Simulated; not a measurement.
# CsTlF3: normal modes, part 2 of 2

The task, for CsTlF3: relax the cell and get the zone-centre phonons.

DFT PBE, scalar-relativistic, plane waves, PAW. The steps go on from the part before.

### Step 4. The reference: the undisturbed cell on the scan's mesh

input.yaml

```yaml
crystal:
  lattice:
    - [0.0, 4.8782420343, 4.8782420343]
    - [4.8782420343, 0.0, 4.8782420343]
    - [4.8782420343, 4.8782420343, 0.0]
  atoms:
    - { symbol: Cs, position: [0.75, 0.75, 0.75] }
    - { symbol: Cs, position: [0.25, 0.25, 0.25] }
    - { symbol: Tl, position: [0.5, 0.5, 0.5] }
    - { symbol: Tl, position: [0.0, 0.0, 0.0] }
    - { symbol: F, position: [0.773500108, 0.226499892, 0.226499892] }
    - { symbol: F, position: [0.226499892, 0.226499892, 0.773500108] }
    - { symbol: F, position: [0.226499892, 0.773500108, 0.773500108] }
    - { symbol: F, position: [0.226499892, 0.773500108, 0.226499892] }
    - { symbol: F, position: [0.773500108, 0.226499892, 0.773500108] }
    - { symbol: F, position: [0.773500108, 0.773500108, 0.226499892] }
basis:
  ecutwfc: 420
kpoints:
  mp_grid: { grid: [6, 6, 6] }
hamiltonian:
  xc: pbe
scf:
  occupations: { method: gaussian, width: 0.05 }
output:
  forces: true
  stress: true
  eigenvalues: true
```

The run is started by

```console
dft run input.yaml --threads 2 --pin off --max-ram 5120MiB --backend cpu --events-out ev --progress --plain --runs-dir out
```

The log of the run:

```text
Warning: RAYON_NUM_THREADS=2 ignored (pool sized by the plan → 2); use --threads N
Engine: dft, x86_64-unknown-linux-gnu
Pseudopotentials: kind: paw
Pseudopotential: Cs, paw, valence charge 9, recommended cutoff 420 eV (normal), Cs.paw
Pseudopotential: Tl, paw, valence charge 13, recommended cutoff 420 eV (normal), Tl.paw
Pseudopotential: F, paw, valence charge 7, recommended cutoff 420 eV (normal), F.paw
Functional definition: PBE
  parameter kappa = 0.804
  parameter beta = 0.06672455060314922
  exchange = pbe_x(kappa = kappa, mu = beta*pi^2/3)
  correlation = pbe_c(beta = beta)
Crystal: 10 atoms, lattice volume = 232.177 Å³
Basis set: ecut = 420 eV, 4573 PW (Γ), exchange–correlation on 96×96×96 points (8 copies of the dense FFT grid, shifted against one another)
Bands: 53, of which v1, the nominal top of the filled ones, is band 43 counted from 1 (42 counted from 0)
Symmetry: 48 space group operations
Space group: Fm-3m (ITA 225), of the structure as read, at distance tolerance 6.1e-5 Å
k-points: 16 of 216
Non-local potential: Cs, projectors of the file, l = 0: 3, l = 1: 2, l = 2: 2, l = 3: 2
Non-local potential: Tl, projectors of the file, l = 0: 2, l = 1: 2, l = 2: 2, l = 3: 1
Non-local potential: F, projectors of the file, l = 0: 2, l = 1: 2, l = 2: 1
PAW form: soft (Blöchl's): semilocal exchange-correlation on the pseudo side does not see the compensation charge
PAW one-centre angular grid: Cs, 194 points (default); XC on 64 Gauss nodes
PAW one-centre angular grid: Tl, 590 points (default); XC on 64 Gauss nodes
PAW one-centre angular grid: F, 110 points (default); XC on 64 Gauss nodes
Initial density: superposition of atomic densities (neutral atoms: chi_scale 0, normalization atom), corrected by the library's trained network
Initial wavefunctions: pseudopotential atomic-orbital guess
Functional: x = pbe(κ = 0.804, μ = 0.2195149727645171), c = pbe(β = 0.06672455060314922)
SCF iter   1: F=—  HF=-39085.797816 eV  |F-HF|=—  |Δ(HF+E_count)|=         —  Δρ=1.41e-3  dr2=2.54e-3  ethr=1.77e-3  ⟨swp⟩=7.5  Hψ=3491  notcnv=0  defer=18
preconditioner: auto → Resta (q_TF=auto, 2.312 Å⁻¹)  ε∞=3.5  [insulator: Δε(μ)=2.197 eV  Ē_g=14.436 eV  σ=0.050 eV  W_gap=1.00  n_scr=58 (ndim 8)  ℏωp=22.6 eV  f_vac=0.093  D(μ)=0.00/eV (n_scr^D=0)  ε∞_Penn≈3.5]
SCF iter   2: F=—  HF=-39085.800727 eV  |F-HF|=—  |Δ(HF+E_count)|=   2.91e-3  Δρ=6.72e-4  dr2=6.68e-4  ethr=2.96e-6  ⟨swp⟩=2.1  Hψ=1668  notcnv=0  defer=36
SCF iter   3: F=—  HF=-39085.800915 eV  |F-HF|=—  |Δ(HF+E_count)|=   1.88e-4  Δρ=1.58e-4  dr2=7.78e-5  ethr=7.77e-7  ⟨swp⟩=2.1  Hψ=1106  notcnv=0  defer=6
automatic band count: iteration 3 solves 50 bands in place of 53: the levels show a gap, and the empty bands left out lie too high to hold charge; the band table lists the bands solved (type scf.n_extra_bands for more)
SCF iter   4: F=—  HF=-39085.800812 eV  |F-HF|=—  |Δ(HF+E_count)|=   1.04e-4  Δρ=7.84e-5  dr2=1.53e-5  ethr=9.05e-8  ⟨swp⟩=2.0  Hψ=1403  notcnv=0  defer=6
SCF iter   5: F=—  HF=-39085.800813 eV  |F-HF|=—  |Δ(HF+E_count)|=   1.35e-6  Δρ=4.73e-5  dr2=3.58e-6  ethr=1.78e-8  ⟨swp⟩=2.0  Hψ=1453  notcnv=0  defer=6
SCF iter   6: F=—  HF=-39085.800813 eV  |F-HF|=—  |Δ(HF+E_count)|=   6.26e-8  Δρ=1.17e-5  dr2=2.45e-7  ethr=4.16e-9  ⟨swp⟩=2.0  Hψ=1160  notcnv=0  defer=6
SCF iter   7: F=-39085.800813 eV  HF=-39085.800813 eV  |F-HF|=6.73e-9  |Δ(HF+E_count)|=   8.11e-8  Δρ=1.63e-6  dr2=5.73e-9  ethr=1.16e-10  ⟨swp⟩=8.8  Hψ=3411  notcnv=0
SCF 1 converged in 7 iterations: F = -39085.800813 eV  dr2 = 5.73e-9
SCF converged after 7 iterations
Free energy (F): -39085.800813 eV
Harris-Foulkes:  -39085.800813 eV  (|F-HF|=6.73e-9)
Internal energy: -39085.800813 eV  (E = F + TS)
E sigma→0 (E₀):  -39085.800813 eV
Fermi energy:    4.525630 eV
--- Per-component energies (eV) ---
  E_band       = -395.750748
  E_kinetic    = 2193.564442
  E_local      = -7164.551182  (includes V_loc(G=0)·N_el)
  E_nonlocal   = 1138.451491
  E_hartree    = 2790.215751
  E_xc         = -1285.033018
  E_vxc        = -1145.857495  (∫ρ·V_xc dr)
  E_paw        = -31674.114126  (= ΣΔE_a)
  E_vpaw       = -997.803987  (= ΣTr[D̂ρ^β])
  E_aug_tail   = 0.012330  (compensation charges beyond the density's cutoff)
  E_ewald      = -5084.346501
  E_smearing   = -0.000000  (= −TS)
  E_closure    = -0.000000  (closes the sum)
  Σ components = -39085.800813   (vs F -39085.800813, Δ=0.00e0)
--- Forces (eV/Å), atoms counted from 1 ---
  atom   1  Cs    -0.00000000    -0.00000000     0.00000000
  atom   2  Cs    -0.00000000     0.00000000    -0.00000000
  atom   3  Tl     0.00000000    -0.00000000     0.00000000
  atom   4  Tl     0.00000000    -0.00000000     0.00000000
  atom   5  F     -0.00429894     0.00000000    -0.00000000
  atom   6  F     -0.00000000    -0.00000000    -0.00429894
  atom   7  F      0.00429894    -0.00000000     0.00000000
  atom   8  F     -0.00000000    -0.00429894     0.00000000
  atom   9  F      0.00000000     0.00429894    -0.00000000
  atom  10  F     -0.00000000    -0.00000000     0.00429894
  max |Σ_I F_I| component: 3.32e-18 eV/Å
--- Stress (GPa, compression-positive) ---
        0.010096      -0.000000       0.000000
       -0.000000       0.010096       0.000000
        0.000000      -0.000000       0.010096
  P = ⅓ Tr σ = 0.0101 GPa (0.101 kbar)
--- Band table (eV; the first three rows and the last of 16) ---
  k-point 0: bands = ["-17.8395", "-17.6209", "-17.6209", "-17.5937", "-17.5937", "-17.5937", "-16.2300", "-16.2257", "-6.1654", "-6.1654", "-6.0172", "-6.0172", "-6.0172", "-5.3962", "-5.3962", "-5.3962", "-5.2859", "-5.2859", "-3.1984", "-3.1984", "-3.1984", "-3.0651", "-3.0651", "-3.0651", "-2.7782", "-0.1989", "-0.1989", "-0.1989", "1.1386", "1.1386", "1.1386", "1.1814", "1.1814", "1.1814", "1.2467", "1.2518", "1.2518", "1.2518", "1.4856", "1.4856", "1.4856", "1.7848", "1.7848", "6.7138", "8.3818", "8.3818", "8.3818", "9.6895", "9.6895", "9.8308"]
  k-point 1: bands = ["-17.8308", "-17.6217", "-17.6217", "-17.6007", "-17.5929", "-17.5929", "-16.2318", "-16.2278", "-6.1494", "-6.1494", "-6.0158", "-6.0158", "-6.0140", "-5.3961", "-5.3961", "-5.3950", "-5.3127", "-5.3127", "-3.1845", "-3.1845", "-3.1770", "-3.0674", "-3.0674", "-3.0514", "-2.6958", "-0.5057", "-0.1252", "-0.1252", "0.9723", "1.0845", "1.1251", "1.1251", "1.1695", "1.1695", "1.1945", "1.2508", "1.2508", "1.4572", "1.4572", "1.4719", "1.7000", "1.7000", "1.8249", "6.3938", "8.5529", "8.5529", "8.8154", "9.8231", "9.8231", "9.8926"]
  k-point 2: bands = ["-17.8113", "-17.6233", "-17.6233", "-17.6166", "-17.5915", "-17.5915", "-16.2351", "-16.2324", "-6.1145", "-6.1145", "-6.0128", "-6.0128", "-6.0080", "-5.3960", "-5.3960", "-5.3921", "-5.3690", "-5.3690", "-3.1492", "-3.1492", "-3.1225", "-3.0796", "-3.0796", "-3.0338", "-2.4806", "-1.0391", "0.0486", "0.0486", "0.8447", "0.9664", "1.0956", "1.0956", "1.1466", "1.1466", "1.2256", "1.2478", "1.2478", "1.3466", "1.3466", "1.4390", "1.5616", "1.5616", "2.4748", "5.8816", "8.9471", "8.9471", "9.3936", "10.1749", "10.1749", "10.2014"]
  k-point 15: bands = ["-17.7926", "-17.6430", "-17.6219", "-17.6022", "-17.5975", "-17.5960", "-16.2392", "-16.2375", "-6.1461", "-6.1275", "-6.0082", "-6.0077", "-6.0071", "-5.4014", "-5.3933", "-5.3924", "-5.3902", "-5.3329", "-3.1928", "-3.1597", "-3.1402", "-3.0344", "-2.9712", "-2.9533", "-2.1624", "-0.8441", "-0.1900", "-0.1466", "0.4900", "0.8518", "0.8635", "1.0930", "1.1005", "1.1260", "1.1326", "1.1347", "1.1559", "1.1964", "1.3555", "1.3891", "1.4482", "1.6332", "3.3880", "6.0954", "8.5748", "8.9860", "9.4212", "10.4151", "10.5086", "11.1394"]
```

Run time: 4.3 s. Hardware: 2 threads of Intel Xeon Platinum 8375C at 2.90GHz (Ice Lake), shared host; peak memory 0.66 GiB.

The reference gives a free energy of -39085.8008 eV, pressure 0.01 GPa, largest force 0.004 eV/Å and gap on the mesh 2.20 eV.

### Step 5. Variant: occupations.method tetrahedron_uncorrected, width left out

Changes to input.yaml since step 4:

```diff
@@ -23,6 +23,6 @@
 scf:
-  occupations: { method: gaussian, width: 0.05 }
+  occupations: { method: tetrahedron_uncorrected }
 output:
   forces: true
+  eigenvalues: true
   stress: true
-  eigenvalues: true
```

The run is started by

```console
dft run input.yaml --threads 2 --pin off --max-ram 5120MiB --backend cpu --events-out ev --progress --plain --runs-dir out
```

The log of the run:

```text
Warning: RAYON_NUM_THREADS=2 ignored (pool sized by the plan → 2); use --threads N
Engine: dft, x86_64-unknown-linux-gnu
Pseudopotentials: kind: paw
Pseudopotential: Cs, paw, valence charge 9, recommended cutoff 420 eV (normal), Cs.paw
Pseudopotential: Tl, paw, valence charge 13, recommended cutoff 420 eV (normal), Tl.paw
Pseudopotential: F, paw, valence charge 7, recommended cutoff 420 eV (normal), F.paw
Functional definition: PBE
  parameter kappa = 0.804
  parameter beta = 0.06672455060314922
  exchange = pbe_x(kappa = kappa, mu = beta*pi^2/3)
  correlation = pbe_c(beta = beta)
Crystal: 10 atoms, lattice volume = 232.177 Å³
Basis set: ecut = 420 eV, 4573 PW (Γ), exchange–correlation on 96×96×96 points (8 copies of the dense FFT grid, shifted against one another)
Bands: 53, of which v1, the nominal top of the filled ones, is band 43 counted from 1 (42 counted from 0)
Symmetry: 48 space group operations
Space group: Fm-3m (ITA 225), of the structure as read, at distance tolerance 6.1e-5 Å
k-points: 16 of 216
Non-local potential: Cs, projectors of the file, l = 0: 3, l = 1: 2, l = 2: 2, l = 3: 2
Non-local potential: Tl, projectors of the file, l = 0: 2, l = 1: 2, l = 2: 2, l = 3: 1
Non-local potential: F, projectors of the file, l = 0: 2, l = 1: 2, l = 2: 1
PAW form: soft (Blöchl's): semilocal exchange-correlation on the pseudo side does not see the compensation charge
PAW one-centre angular grid: Cs, 194 points (default); XC on 64 Gauss nodes
PAW one-centre angular grid: Tl, 590 points (default); XC on 64 Gauss nodes
PAW one-centre angular grid: F, 110 points (default); XC on 64 Gauss nodes
Initial density: superposition of atomic densities (neutral atoms: chi_scale 0, normalization atom), corrected by the library's trained network
Initial wavefunctions: pseudopotential atomic-orbital guess
Functional: x = pbe(κ = 0.804, μ = 0.2195149727645171), c = pbe(β = 0.06672455060314922)
SCF iter   1: F=—  HF=-39085.797724 eV  |F-HF|=—  |Δ(HF+E_count)|=         —  Δρ=1.40e-3  dr2=2.53e-3  ethr=1.77e-3  ⟨swp⟩=7.8  Hψ=3520  notcnv=0  defer=4
preconditioner: auto → Resta (q_TF=auto, 2.312 Å⁻¹)  ε∞=3.5  [insulator: Δε(μ)=2.197 eV  Ē_g=14.436 eV  n_scr=58 (ndim 8)  ℏωp=22.6 eV  f_vac=0.093  ε∞_Penn≈3.5]
SCF iter   2: F=—  HF=-39085.800732 eV  |F-HF|=—  |Δ(HF+E_count)|=   3.01e-3  Δρ=6.72e-4  dr2=6.71e-4  ethr=2.94e-6  ⟨swp⟩=2.9  Hψ=1815  notcnv=0  defer=81
SCF iter   3: F=—  HF=-39085.800913 eV  |F-HF|=—  |Δ(HF+E_count)|=   1.80e-4  Δρ=1.52e-4  dr2=7.40e-5  ethr=7.80e-7  ⟨swp⟩=2.9  Hψ=1192  notcnv=0  defer=81
SCF iter   4: F=—  HF=-39085.800812 eV  |F-HF|=—  |Δ(HF+E_count)|=   1.01e-4  Δρ=7.65e-5  dr2=1.47e-5  ethr=8.60e-8  ⟨swp⟩=3.0  Hψ=1562  notcnv=0  defer=81
SCF iter   5: F=—  HF=-39085.800813 eV  |F-HF|=—  |Δ(HF+E_count)|=   1.49e-6  Δρ=4.99e-5  dr2=3.86e-6  ethr=1.71e-8  ⟨swp⟩=3.0  Hψ=1586  notcnv=0  defer=81
SCF iter   6: F=—  HF=-39085.800813 eV  |F-HF|=—  |Δ(HF+E_count)|=   7.80e-8  Δρ=1.22e-5  dr2=2.59e-7  ethr=4.49e-9  ⟨swp⟩=2.7  Hψ=1259  notcnv=0  defer=81
SCF iter   7: F=-39085.800813 eV  HF=-39085.800813 eV  |F-HF|=6.45e-9  |Δ(HF+E_count)|=   7.30e-8  Δρ=1.65e-6  dr2=5.75e-9  ethr=1.16e-10  ⟨swp⟩=7.6  Hψ=3589  notcnv=0
SCF 1 converged in 7 iterations: F = -39085.800813 eV  dr2 = 5.75e-9
SCF converged after 7 iterations
Free energy (F): -39085.800813 eV
Harris-Foulkes:  -39085.800813 eV  (|F-HF|=6.45e-9)
Internal energy: -39085.800813 eV  (E = F + TS)
E sigma→0 (E₀):  -39085.800813 eV
Fermi energy:    3.424228 eV
--- Per-component energies (eV) ---
  E_band       = -395.750675
  E_kinetic    = 2193.564408
  E_local      = -7164.551034  (includes V_loc(G=0)·N_el)
  E_nonlocal   = 1138.451446
  E_hartree    = 2790.215649
  E_xc         = -1285.033013
  E_vxc        = -1145.857491  (∫ρ·V_xc dr)
  E_paw        = -31674.114099  (= ΣΔE_a)
  E_vpaw       = -997.803965  (= ΣTr[D̂ρ^β])
  E_aug_tail   = 0.012330  (compensation charges beyond the density's cutoff)
  E_ewald      = -5084.346501
  E_smearing   = -0.000000  (= −TS)
  E_closure    = 0.000000  (closes the sum)
  Σ components = -39085.800813   (vs F -39085.800813, Δ=0.00e0)
--- Forces (eV/Å), atoms counted from 1 ---
  atom   1  Cs     0.00000000    -0.00000000    -0.00000000
  atom   2  Cs     0.00000000    -0.00000000     0.00000000
  atom   3  Tl     0.00000000    -0.00000000    -0.00000000
  atom   4  Tl     0.00000000     0.00000000     0.00000000
  atom   5  F     -0.00429877     0.00000000    -0.00000000
  atom   6  F     -0.00000000    -0.00000000    -0.00429877
  atom   7  F      0.00429877    -0.00000000    -0.00000000
  atom   8  F     -0.00000000    -0.00429877     0.00000000
  atom   9  F      0.00000000     0.00429877    -0.00000000
  atom  10  F      0.00000000     0.00000000     0.00429877
  max |Σ_I F_I| component: 2.60e-18 eV/Å
--- Stress (GPa, compression-positive) ---
        0.010096       0.000000      -0.000000
        0.000000       0.010096      -0.000000
        0.000000       0.000000       0.010096
  P = ⅓ Tr σ = 0.0101 GPa (0.101 kbar)
--- Band table (eV; the first three rows and the last of 16) ---
  k-point 0: bands = ["-17.8395", "-17.6209", "-17.6209", "-17.5937", "-17.5937", "-17.5937", "-16.2300", "-16.2257", "-6.1654", "-6.1654", "-6.0172", "-6.0172", "-6.0172", "-5.3962", "-5.3962", "-5.3962", "-5.2859", "-5.2859", "-3.1984", "-3.1984", "-3.1984", "-3.0651", "-3.0651", "-3.0651", "-2.7782", "-0.1989", "-0.1989", "-0.1989", "1.1386", "1.1386", "1.1386", "1.1814", "1.1814", "1.1814", "1.2467", "1.2518", "1.2518", "1.2518", "1.4856", "1.4856", "1.4856", "1.7848", "1.7848", "6.7138", "8.3818", "8.3818", "8.3818", "9.6895", "9.6895", "9.8308", "11.8416", "11.8416", "11.8416"]
  k-point 1: bands = ["-17.8308", "-17.6217", "-17.6217", "-17.6007", "-17.5929", "-17.5929", "-16.2318", "-16.2278", "-6.1494", "-6.1494", "-6.0158", "-6.0158", "-6.0140", "-5.3961", "-5.3961", "-5.3950", "-5.3127", "-5.3127", "-3.1845", "-3.1845", "-3.1770", "-3.0674", "-3.0674", "-3.0514", "-2.6958", "-0.5057", "-0.1252", "-0.1252", "0.9723", "1.0845", "1.1251", "1.1251", "1.1695", "1.1695", "1.1945", "1.2508", "1.2508", "1.4572", "1.4572", "1.4719", "1.7000", "1.7000", "1.8249", "6.3938", "8.5529", "8.5529", "8.8154", "9.8231", "9.8231", "9.8926", "11.4465", "11.5890", "11.5890"]
  k-point 2: bands = ["-17.8113", "-17.6233", "-17.6233", "-17.6166", "-17.5915", "-17.5915", "-16.2351", "-16.2323", "-6.1145", "-6.1145", "-6.0128", "-6.0128", "-6.0080", "-5.3960", "-5.3960", "-5.3920", "-5.3690", "-5.3690", "-3.1492", "-3.1492", "-3.1225", "-3.0796", "-3.0796", "-3.0338", "-2.4806", "-1.0391", "0.0486", "0.0486", "0.8447", "0.9664", "1.0956", "1.0956", "1.1466", "1.1466", "1.2256", "1.2478", "1.2478", "1.3466", "1.3466", "1.4390", "1.5616", "1.5616", "2.4748", "5.8816", "8.9471", "8.9471", "9.3936", "10.1749", "10.1749", "10.2014", "11.2351", "11.2351", "11.3702"]
  k-point 15: bands = ["-17.7926", "-17.6430", "-17.6219", "-17.6022", "-17.5975", "-17.5960", "-16.2392", "-16.2375", "-6.1461", "-6.1275", "-6.0082", "-6.0077", "-6.0071", "-5.4014", "-5.3933", "-5.3924", "-5.3902", "-5.3329", "-3.1928", "-3.1597", "-3.1402", "-3.0344", "-2.9712", "-2.9533", "-2.1624", "-0.8441", "-0.1900", "-0.1466", "0.4900", "0.8518", "0.8635", "1.0930", "1.1005", "1.1260", "1.1326", "1.1347", "1.1559", "1.1964", "1.3555", "1.3891", "1.4482", "1.6332", "3.3880", "6.0954", "8.5748", "8.9860", "9.4212", "10.4151", "10.5086", "11.1394", "11.1600", "11.2730", "11.5842"]
```

Run time: 4.1 s. Hardware: 2 threads of Intel Xeon Platinum 8375C at 2.90GHz (Ice Lake), shared host; peak memory 0.66 GiB.

```
    run     ending       energy change  pressure (GPa)  gap (eV)  force (eV/Å)  cycles   time
 step 4  converged                   0             0.0      2.20          0.00       7  4.3 s
variant  converged  0.0 meV/atom (σ→0)             0.0      2.20          0.00       7  4.1 s
```

The changed input (smearing) leaves the energy the same to the digits printed.

### Step 6. Zone-centre phonons by finite displacements

Changes to input.yaml since step 4:

```diff
@@ -25,4 +25,8 @@
 output:
-  forces: true
-  stress: true
   eigenvalues: true
+phonons:
+  method: fd
+  supercell: [1, 1, 1]
+  amplitude: 0.02
+  eigenvectors: true
+  dielectric: false
```

The run is started by

```console
dft run input.yaml --threads 2 --pin off --max-ram 5120MiB --backend cpu --events-out ev --progress --plain --runs-dir out
```

The log of the run, shortened:

```text
Warning: RAYON_NUM_THREADS=2 ignored (pool sized by the plan → 2); use --threads N
[...]
Pseudopotentials: kind: paw
Pseudopotential: Cs, paw, valence charge 9, recommended cutoff 420 eV (normal), Cs.paw
Pseudopotential: Tl, paw, valence charge 13, recommended cutoff 420 eV (normal), Tl.paw
Pseudopotential: F, paw, valence charge 7, recommended cutoff 420 eV (normal), F.paw
Functional definition: PBE
[...]
Crystal: 10 atoms, lattice volume = 232.177 Å³
[...]
  ASR residual per site (eV/Å²): 1.18e-4 1.18e-4 5.11e-4 9.47e-4 1.59e-4 1.59e-4 1.59e-4 1.59e-4 1.59e-4 1.59e-4
  Γ frequencies (cm⁻¹): -58.00 -58.00 -58.00 0.00 0.00 0.00 28.19 28.19 28.19 33.51 33.51 33.51 66.79 66.79 66.79 68.64 68.64 68.64 134.19 134.19 134.19 145.87 145.87 145.87 292.69 292.69 335.88 335.88 335.88 398.22
  density of states and harmonic sums: on the 11×11×11 q-mesh, interpolated from the force constants of a 1×1×1 supercell (no non-analytic term)
  largest difference from the sums on the solved wave vectors: F 7.88e-1 eV, S 1.01e-3 and C_V 2.26e-4 eV/K
[...]
```

It took 88 s on 2 threads of Intel Xeon Platinum 8375C at 2.90GHz (Ice Lake), shared host; peak memory 0.99 GiB.

The modes, lowest first (cm⁻¹, without the LO–TO term): 1: 58i, 2: 58i, 3: 58i, 4: 0, 5: 0, 6: 0, 7: 28, 8: 28, 9: 28, 10: 34, 11: 34, 12: 34, 13: 67, 14: 67, 15: 67, 16: 69, 17: 69, 18: 69, 19: 134, 20: 134, 21: 134, 22: 146, 23: 146, 24: 146, 25: 293, 26: 293, 27: 336, 28: 336, 29: 336, 30: 398. Three modes near zero are the rigid translations.

### Step 7. Outcome

What follows sums up all 2 parts. Changes of volume or cell count from the first structure of part 1.

| quantity | value |
| --- | --- |
| relaxed cell (conventional) | a = 9.756 Å, b = 9.756 Å, c = 9.756 Å, α = 90.00°, β = 90.00°, γ = 90.00° |
| space group (0.01 Å) | Fm-3m (No. 225) |
| volume | 23.22 Å³/atom |
| formation energy (elements from runs with the same settings, not shown) | -2.24 eV/atom |
| modes | 30 from 58i to 398 cm⁻¹ |
| step 5, run with occupations.method tetrahedron_uncorrected, width left out (against step 4) | 0.0 meV/atom |

What this shows: The relaxed volume is 6.3 % larger than at the start. 3 modes are unstable at this geometry, the strongest at 58i cm⁻¹. These runs have no spin-orbit coupling; with Tl it would split and shift bands.
